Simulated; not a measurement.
# CH₈InNSi: a spread of methods and bases, part 2 of 2

Gaussian basis; the settings change from run to run.

## (7) wB97M-V/def2-mTZVP

This run has a grid of angular degree 23, finite nuclei, high accuracy.

in.yaml reads:

```yaml
crystal:
  periodic: [false, false, false]
  atoms:
    - {symbol: C, position_ang: [-0.229467, 1.356802, -0.589463]}
    - {symbol: N, position_ang: [-0.051495, 0.004253, -0.079025]}
    - {symbol: Si, position_ang: [0.876322, -0.158650, 1.357760]}
    - {symbol: In, position_ang: [-0.883038, -1.578727, -1.058734]}
    - {symbol: H, position_ang: [0.730563, 1.833763, -0.827805]}
    - {symbol: H, position_ang: [-0.827567, 1.363960, -1.505347]}
    - {symbol: H, position_ang: [-0.741880, 2.003548, 0.135172]}
    - {symbol: H, position_ang: [0.939232, -1.602243, 1.709351]}
    - {symbol: H, position_ang: [0.278368, 0.597522, 2.499625]}
    - {symbol: H, position_ang: [2.265713, 0.365198, 1.189364]}
    - {symbol: H, position_ang: [-1.739383, -1.064019, -2.452621]}
    - {symbol: H, position_ang: [-0.617368, -3.121397, -0.378276]}
basis:
  gaussian: {orbitals: def2-mTZVP, final_grid: {core_spheres: 8, valence_spheres: 7, degree: 23}, nuclear_model: gaussian}
hamiltonian: {xc: {name: wB97M-V}}
accuracy: high
output: {forces: true}
```

Run with:

```console
> dft run in.yaml --threads 4 --pin off --events-out ev --progress --plain --max-ram 10444MiB
```

What it wrote, shortened:

```text
Functional definition: wB97M-V
  name "wB97M-V"
  cite "Mardirossian & Head-Gordon, J. Chem. Phys. 144, 214110 (2016) doi:10.1063/1.4952647"
  cite "Becke, J. Chem. Phys. 107, 8554 (1997) doi:10.1063/1.475007"
  cite "Vydrov & Van Voorhis, J. Chem. Phys. 133, 244103 (2010) doi:10.1063/1.3521275"
  # Of w^i u^j: cxij and so on, Table III.
[...]
  gx(w, u) = 1 - cx + cx01*u + cx10*w
  gss(w, u) = css00 + css04*u^4 + css10*w + css20*w^2 + css43*w^4*u^3
  gos(w, u) = cos00 + cos10*w + (cos20 + cos21*u)*w^2 + (cos60 + cos61*u)*w^6
[...]
      + integral(e_c_pw_mod_opposite_spin*gos(b97_w_opposite, b97_u_opposite)) + vv10(b, c)
2656 factors; integrals over basis functions are off by at most 4.0e-9 eV
539 factors; integrals over basis functions are off by at most 2.9e-9 eV
[...]
Atom 2 at     0.876322    -0.158650     1.357760 Å, force     0.180067     0.006884     0.272643 eV/Å
Atom 3 at    -0.883038    -1.578727    -1.058734 Å, force    -0.060675    -0.070570    -0.079508 eV/Å
Atom 4 at     0.730563     1.833763    -0.827805 Å, force    -0.051557    -0.018034    -0.001380 eV/Å
Atom 5 at    -0.827567     1.363960    -1.505347 Å, force     0.034333     0.023586     0.048645 eV/Å
Atom 6 at    -0.741880     2.003548     0.135172 Å, force     0.016329    -0.025787    -0.045207 eV/Å
Atom 7 at     0.939232    -1.602243     1.709351 Å, force     0.001804     0.140016    -0.022201 eV/Å
Atom 8 at     0.278368     0.597522     2.499625 Å, force     0.069964    -0.075058    -0.100015 eV/Å
Atom 9 at     2.265713     0.365198     1.189364 Å, force    -0.129773    -0.051697     0.031830 eV/Å
Atom 10 at    -1.739383    -1.064019    -2.452621 Å, force    -0.010334    -0.031694    -0.009879 eV/Å
Atom 11 at    -0.617368    -3.121397    -0.378276 Å, force    -0.011039    -0.020009    -0.013443 eV/Å
Dipole moment:    -0.147021    -0.040644    -0.215629 e Å
```

It took 35 s on 4 threads of Arm Neoverse V1, shared host; peak memory 0.65 GiB.

Largest force 0.327 eV/Å, dipole 1.27 D.

## (8) BHLYP/def2-mTZVP

Changes to in.yaml since step 7:

```diff
@@ -16,5 +16,3 @@
 basis:
-  gaussian: {orbitals: def2-mTZVP, final_grid: {core_spheres: 8, valence_spheres: 7, degree: 23}, nuclear_model: gaussian}
-hamiltonian: {xc: {name: wB97M-V}}
-accuracy: high
-output: {forces: true}
+  gaussian: {orbitals: def2-mTZVP}
+hamiltonian: {xc: {name: BHLYP}}
```

Same command.

What it wrote:

```text
Functional definition: BHLYP
  name "BHLYP"
  cite "Becke, J. Chem. Phys. 98, 1372 (1993) doi:10.1063/1.464304"
  cite "Becke, Phys. Rev. A 38, 3098 (1988) doi:10.1103/PhysRevA.38.3098"
  cite "Lee, Yang & Parr, Phys. Rev. B 37, 785 (1988) doi:10.1103/PhysRevB.37.785"
  parameter a = 0.5
  exchange = (1 - a)*b88_x + a*exact_x
  correlation = lyp_c
1455 factors; their error is unknown
mean field evaluation 1: about -15698.1108 eV, gradient 5.8e1 eV
mean field evaluation 2: about -15681.4654 eV, gradient 9.6e1 eV
mean field evaluation 4: about -15705.1796 eV, gradient 4.5e0 eV
mean field evaluation 8: about -15705.2232 eV, gradient 3.9e-2 eV
mean field evaluation 16: about -15705.4363 eV, gradient 3.4e-5 eV
mean field -15705.43631182 eV, -577.1641389324 hartree, gradient 3.4e-5 eV, S^2 0.000000; 0 other end points of the search recorded, 0 dependent functions left out
reference -15705.43653456 eV, -577.1641471177 hartree; 28, 28 occupied and 92, 92 virtual orbitals, 1455 factors
Total energy: -15705.43653456 eV, -577.1641471177 hartree
```

Run time: 1.6 s. Hardware: 4 threads of Arm Neoverse V1, shared host.

## (9) rPW86-PBE/def2-SVPD

Set apart from the defaults: atoms shaken by 0.15 Å, D3(BJ) dispersion.

in.yaml reads:

```yaml
crystal:
  periodic: [false, false, false]
  atoms:
    - {symbol: C, position_ang: [-0.023481, 1.226117, -0.694657]}
    - {symbol: N, position_ang: [-0.353268, 0.098889, -0.105211]}
    - {symbol: Si, position_ang: [1.009376, -0.152724, 1.195502]}
    - {symbol: In, position_ang: [-0.776131, -1.623187, -1.103472]}
    - {symbol: H, position_ang: [0.698384, 2.122294, -0.874696]}
    - {symbol: H, position_ang: [-0.791821, 1.655841, -1.461822]}
    - {symbol: H, position_ang: [-0.948142, 2.025051, 0.182935]}
    - {symbol: H, position_ang: [1.132537, -1.500305, 1.724547]}
    - {symbol: H, position_ang: [0.395190, 0.480371, 2.714569]}
    - {symbol: H, position_ang: [2.207257, 0.532186, 1.100535]}
    - {symbol: H, position_ang: [-1.876275, -0.797617, -2.355716]}
    - {symbol: H, position_ang: [-0.599689, -3.505551, -0.285997]}
basis:
  gaussian: {orbitals: def2-SVPD}
hamiltonian: {xc: {name: rPW86-PBE}, dispersion: d3bj}
```

The command is unchanged.

What it wrote:

```text
Functional definition: rPW86-PBE
  name "rPW86-PBE"
  cite "Murray, Lee & Langreth, J. Chem. Theory Comput. 5, 2754 (2009) doi:10.1021/ct900365q"
  cite "Perdew, Burke & Ernzerhof, Phys. Rev. Lett. 77, 3865 (1996) doi:10.1103/PhysRevLett.77.3865"
  parent pbe
  exchange = rpw86_x
  correlation = pbe_c
1437 factors; their error is unknown
mean field evaluation 1: about -15705.3167 eV, gradient 7.5e1 eV
mean field evaluation 2: about -15590.2848 eV, gradient 1.9e2 eV
mean field evaluation 4: about -15715.0781 eV, gradient 3.3e1 eV
mean field evaluation 8: about -15718.9939 eV, gradient 3.1e-1 eV
mean field evaluation 16: about -15718.9501 eV, gradient 3.2e-4 eV
mean field -15718.95012543 eV, -577.6607624225 hartree, gradient 3.0e-5 eV, S^2 0.000000; 0 other end points of the search recorded, 0 dependent functions left out
reference -15718.95027808 eV, -577.6607680323 hartree; 28, 28 occupied and 132, 132 virtual orbitals, 1437 factors
Total energy: -15719.23241465 eV, -577.6711363598 hartree
```

Run time: 5.5 s. Hardware: 4 threads of Arm Neoverse V1, shared host.

## (10) CAM-B3LYP/x2c-TZVPPall

This run has D3(BJ) with three-body dispersion, high accuracy.

in.yaml reads:

```yaml
crystal:
  periodic: [false, false, false]
  atoms:
    - {symbol: C, position_ang: [-0.229467, 1.356802, -0.589463]}
    - {symbol: N, position_ang: [-0.051495, 0.004253, -0.079025]}
    - {symbol: Si, position_ang: [0.876322, -0.158650, 1.357760]}
    - {symbol: In, position_ang: [-0.883038, -1.578727, -1.058734]}
    - {symbol: H, position_ang: [0.730563, 1.833763, -0.827805]}
    - {symbol: H, position_ang: [-0.827567, 1.363960, -1.505347]}
    - {symbol: H, position_ang: [-0.741880, 2.003548, 0.135172]}
    - {symbol: H, position_ang: [0.939232, -1.602243, 1.709351]}
    - {symbol: H, position_ang: [0.278368, 0.597522, 2.499625]}
    - {symbol: H, position_ang: [2.265713, 0.365198, 1.189364]}
    - {symbol: H, position_ang: [-1.739383, -1.064019, -2.452621]}
    - {symbol: H, position_ang: [-0.617368, -3.121397, -0.378276]}
basis:
  gaussian: {orbitals: x2c-TZVPPall}
hamiltonian: {xc: {name: CAM-B3LYP}, dispersion: d3bjatm}
accuracy: high
output: {forces: true}
```

Same command.

What it wrote, shortened:

```text
Functional definition: CAM-B3LYP
  name "CAM-B3LYP"
  cite "Yanai, Tew & Handy, Chem. Phys. Lett. 393, 51 (2004) doi:10.1016/j.cplett.2004.06.011"
  cite "Iikura, Tsuneda, Yanai & Hirao, J. Chem. Phys. 115, 3540 (2001) doi:10.1063/1.1383587"
  cite "Becke, Phys. Rev. A 38, 3098 (1988) doi:10.1103/PhysRevA.38.3098"
  cite "Lee, Yang & Parr, Phys. Rev. B 37, 785 (1988) doi:10.1103/PhysRevB.37.785"
  cite "Vosko, Wilk & Nusair, Can. J. Phys. 58, 1200 (1980) doi:10.1139/p80-159"
[...]
  # Exact exchange under (alpha + beta erf(omega r))/r, Becke's under what is left of 1/r.
[...]
5050 factors; integrals over basis functions are off by at most 2.0e-8 eV
726 factors; integrals over basis functions are off by at most 2.1e-9 eV
[...]
Atom 2 at     0.876322    -0.158650     1.357760 Å, force     0.040245    -0.019330     0.064670 eV/Å
Atom 3 at    -0.883038    -1.578727    -1.058734 Å, force    -0.019497    -0.014507    -0.027143 eV/Å
Atom 4 at     0.730563     1.833763    -0.827805 Å, force    -0.094189    -0.048709     0.021967 eV/Å
Atom 5 at    -0.827567     1.363960    -1.505347 Å, force     0.063865     0.005616     0.097067 eV/Å
Atom 6 at    -0.741880     2.003548     0.135172 Å, force     0.049124    -0.064946    -0.071317 eV/Å
Atom 7 at     0.939232    -1.602243     1.709351 Å, force    -0.001747     0.166265    -0.032190 eV/Å
Atom 8 at     0.278368     0.597522     2.499625 Å, force     0.061632    -0.079650    -0.128537 eV/Å
Atom 9 at     2.265713     0.365198     1.189364 Å, force    -0.153389    -0.054509     0.013388 eV/Å
Atom 10 at    -1.739383    -1.064019    -2.452621 Å, force     0.025791    -0.035525     0.045714 eV/Å
Atom 11 at    -0.617368    -3.121397    -0.378276 Å, force    -0.017655     0.048834    -0.035852 eV/Å
Dipole moment:    -0.144118    -0.025269    -0.213951 e Å
```

Run time: 44 s. Hardware: 4 threads of Arm Neoverse V1, shared host; peak memory 2.9 GiB.

Largest force 0.223 eV/Å, dipole 1.24 D.

## (11) The runs in one table

```csv
level,charge,multiplicity,geometry,functions,energy (eV),time
r2SCAN/def2-mTZVP,-1,2,shaken,120,-15705.910,8 s
BLYP/def2-TZVPP,0,1,relaxed,266,-15707.867,3.3 s
CAM-B3LYP/def2-mTZVP,1,2,relaxed,120,-15699.177,9.5 s
revPBE0/STO-3G,0,1,relaxed,54,-165101.281,1.2 s
revPBE/STO-3G,0,1,relaxed,54,-167724.817,0.55 s
wB97M-V/def2-mTZVP,0,1,relaxed,120,-15705.682,35 s
BHLYP/def2-mTZVP,0,1,relaxed,120,-15705.437,1.6 s
rPW86-PBE/def2-SVPD,0,1,shaken,160,-15719.232,5.5 s
CAM-B3LYP/x2c-TZVPPall,0,1,relaxed,276,-170593.365,44 s
```

## (12) What came out

What follows sums up all 2 parts.

| quantity | value |
| --- | --- |
| runs | 9 |
| quickest | revPBE/STO-3G, 0.55 s |
| slowest | CAM-B3LYP/x2c-TZVPPall, 44 s |
| spread of total energies, same state and geometry | 154887.9 eV |
| dipole, same state and geometry | 1.24 to 1.27 D |

What this shows: CAM-B3LYP/x2c-TZVPPall took 79 times as long as revPBE/STO-3G. The jobs differ in tasks and options as well as level. Total energies at one charge and spin differ by 154888 eV between levels, so only differences within one level mean anything. Some of these runs are scalar-relativistic and others not, which shifts the totals of all-electron atoms past neon by several eV an atom and more; core potentials, where a basis has them, take the core out of the total altogether. At the PBE0-D4/def2-TZVP geometry and in the same state, the sound runs without point charges leave forces up to 0.33 eV/Å (wB97M-V/def2-mTZVP).
